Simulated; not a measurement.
Debugging a scan of the Hubbard U of ZrTiS₄, space group P-3m1 (the Python package of the program (0.2.0)).

Input file `zrtis4.cif`:
```cif
data_ZrTiS4
_cell_length_a 3.570544
_cell_length_b 3.570544
_cell_length_c 12.295760
_cell_angle_alpha 90.00000
_cell_angle_beta 90.00000
_cell_angle_gamma 120.00000
_symmetry_space_group_name_H-M 'P 1'
_symmetry_Int_Tables_number 1
loop_
_symmetry_equiv_pos_as_xyz
'x, y, z'
loop_
_atom_site_label
_atom_site_type_symbol
_atom_site_fract_x
_atom_site_fract_y
_atom_site_fract_z
Zr1 Zr    0.000000    0.000000    0.500000
Ti2 Ti    0.000000    0.000000    0.000000
S3 S    0.666667    0.333333    0.889757
S4 S    0.666667    0.333333    0.376641
S5 S    0.333333    0.666667    0.623359
S6 S    0.333333    0.666667    0.110243
```

`plus_u.py`:
```python
# -*- coding: utf-8 -*-
"""How the states of ZrTiS4 follow the Hubbard U."""

import dft as az
from ase.io import read
import numpy as np


def count_gap(report):
    # lowest empty less highest filled band, counting bands; zero where they overlap
    return max(report.get("gap_by_band_count_ev") or 0.0, 0.0)


def main():
    atoms = read("zrtis4.cif")
    xtal = az.Crystal.from_ase(atoms)

    base = (
        xtal.calculation()
        .occupations(az.OccupationsMethod.METHFESSEL_PAXTON, width=0.05)
        .functional("pbesol")
        .basis(30)
        .kpoints(6, 6, 2, center="gamma")
        .scf(max_iterations=100)
        .band_table()
    )
    rows = []
    for u in [1.0, 3.0, 5.0, 7.0]:
        report = base.hubbard("Ti", "d", u_eff=u).run(threads=1).report
        shell = report["hubbard"]["n_scf"]
        rows.append((u, count_gap(report), sum(shell) / len(shell), report["n_iterations"]))
    for row in rows:
        print("; ".join(f"{name} = {round(v, 4) if isinstance(v, float) else v}" for name, v in zip(["U_eff eV", "gap by band count eV", "Ti d occupation (projector)", "iterations"], row)))
    print("eigenvalues of the first occupation matrix at the last U, by spin:")
    for channel in report["hubbard"]["n_eig"][0]:
        print("  ", " ".join(f"{n:.3f}" for n in channel))


if __name__ == "__main__":
    main()
```

```console
$ python plus_u.py
DeckWarning: the atoms were moved onto the symmetric positions of the space group found under crystal.symmetry.tolerance 1.0e-5 (fractional; no operation is sought that the atoms, as they stand in a round, miss by more than twice it, and no atom is moved by [...]
DeckWarning: basis.ecutwfc = 30 eV is below the records' recommended 420 eV, and the density's cutoff is lower with it unless basis.ecutrho_ratio is high enough to keep the records' density cutoff: compare with a run at a higher cutoff
DeckWarning: basis.ecutrho_ratio 4 (ecutrho = 120 eV, dense FFT grid 8×8×24): the grid does not resolve the core-correction charge of S (measure 6.20 e/Å^2.5), Zr (1.81), Ti (1.25); warned from 0.08. The energy and each atom's force then go with where the [...]
U_eff eV = 1.0; gap by band count eV = 0.0; Ti d occupation (projector) = 2.1699; iterations = 16
U_eff eV = 3.0; gap by band count eV = 0.0; Ti d occupation (projector) = 2.1283; iterations = 16
U_eff eV = 5.0; gap by band count eV = 0.0; Ti d occupation (projector) = 2.0835; iterations = 15
U_eff eV = 7.0; gap by band count eV = 0.0; Ti d occupation (projector) = 2.0485; iterations = 14
eigenvalues of the first occupation matrix at the last U, by spin:
   0.153 0.153 0.221 0.249 0.249
```
(Warnings from the package without file and line, shortened.)

No error stopped it. What is wrong with the input all the same?

The fault: a cutoff meant in rydberg is read as eV, so the basis is far too small. The change:

The script, `plus_u.py`:
```python
# -*- coding: utf-8 -*-
"""How the states of ZrTiS4 follow the Hubbard U."""

import dft as az
from ase.io import read
import numpy as np


def count_gap(report):
    # lowest empty less highest filled band, counting bands; zero where they overlap
    return max(report.get("gap_by_band_count_ev") or 0.0, 0.0)


def main():
    atoms = read("zrtis4.cif")
    xtal = az.Crystal.from_ase(atoms)

    base = (
        xtal.calculation()
        .occupations(az.OccupationsMethod.METHFESSEL_PAXTON, width=0.05)
        .functional("pbesol")
        .basis(550)
        .kpoints(6, 6, 2, center="gamma")
        .scf(max_iterations=100)
        .band_table()
    )
    rows = []
    for u in [1.0, 3.0, 5.0, 7.0]:
        report = base.hubbard("Ti", "d", u_eff=u).run(threads=1).report
        shell = report["hubbard"]["n_scf"]
        rows.append((u, count_gap(report), sum(shell) / len(shell), report["n_iterations"]))
    for row in rows:
        print("; ".join(f"{name} = {round(v, 4) if isinstance(v, float) else v}" for name, v in zip(["U_eff eV", "gap by band count eV", "Ti d occupation (projector)", "iterations"], row)))
    print("eigenvalues of the first occupation matrix at the last U, by spin:")
    for channel in report["hubbard"]["n_eig"][0]:
        print("  ", " ".join(f"{n:.3f}" for n in channel))


if __name__ == "__main__":
    main()
```

After the fix:

```console
$ python plus_u.py
DeckWarning: the atoms were moved onto the symmetric positions of the space group found under crystal.symmetry.tolerance 1.0e-5 (fractional; no operation is sought that the atoms, as they stand in a [...]
U_eff eV = 1.0; gap by band count eV = 0.4806; Ti d occupation (projector) = 2.5574; iterations = 11
U_eff eV = 3.0; gap by band count eV = 0.6284; Ti d occupation (projector) = 2.4523; iterations = 11
U_eff eV = 5.0; gap by band count eV = 0.6646; Ti d occupation (projector) = 2.3486; iterations = 13
U_eff eV = 7.0; gap by band count eV = 0.6723; Ti d occupation (projector) = 2.2585; iterations = 13
eigenvalues of the first occupation matrix at the last U, by spin:
   0.076 0.084 0.084 0.443 0.443
```
(Warnings from the package without file and line, shortened.)

Spin is left out of this run. Semilocal gaps usually lie well under measured ones. A Hubbard U without spin forces both spins into the same orbitals, which can open a gap or pick a state that a spin-polarised run wouldn't. In a crystal with a gap the Fermi level's place inside it depends on smearing and mesh. This cell is a computed structure, which may not be the phase found in nature. Levels are Kohn-Sham eigenvalues on this mesh, without spin-orbit coupling. Shell occupations and the effect of U depend on the projectors; a run with no .spin step is spin-unpolarised, and each U may end in a state that isn't the lowest. Finished in 28 s on 1 thread of Arm Neoverse V1, with other jobs on the host, peak memory 0.61 GiB.

(A comment or docstring line of the script was reworded after the run, the code is as it ran.)
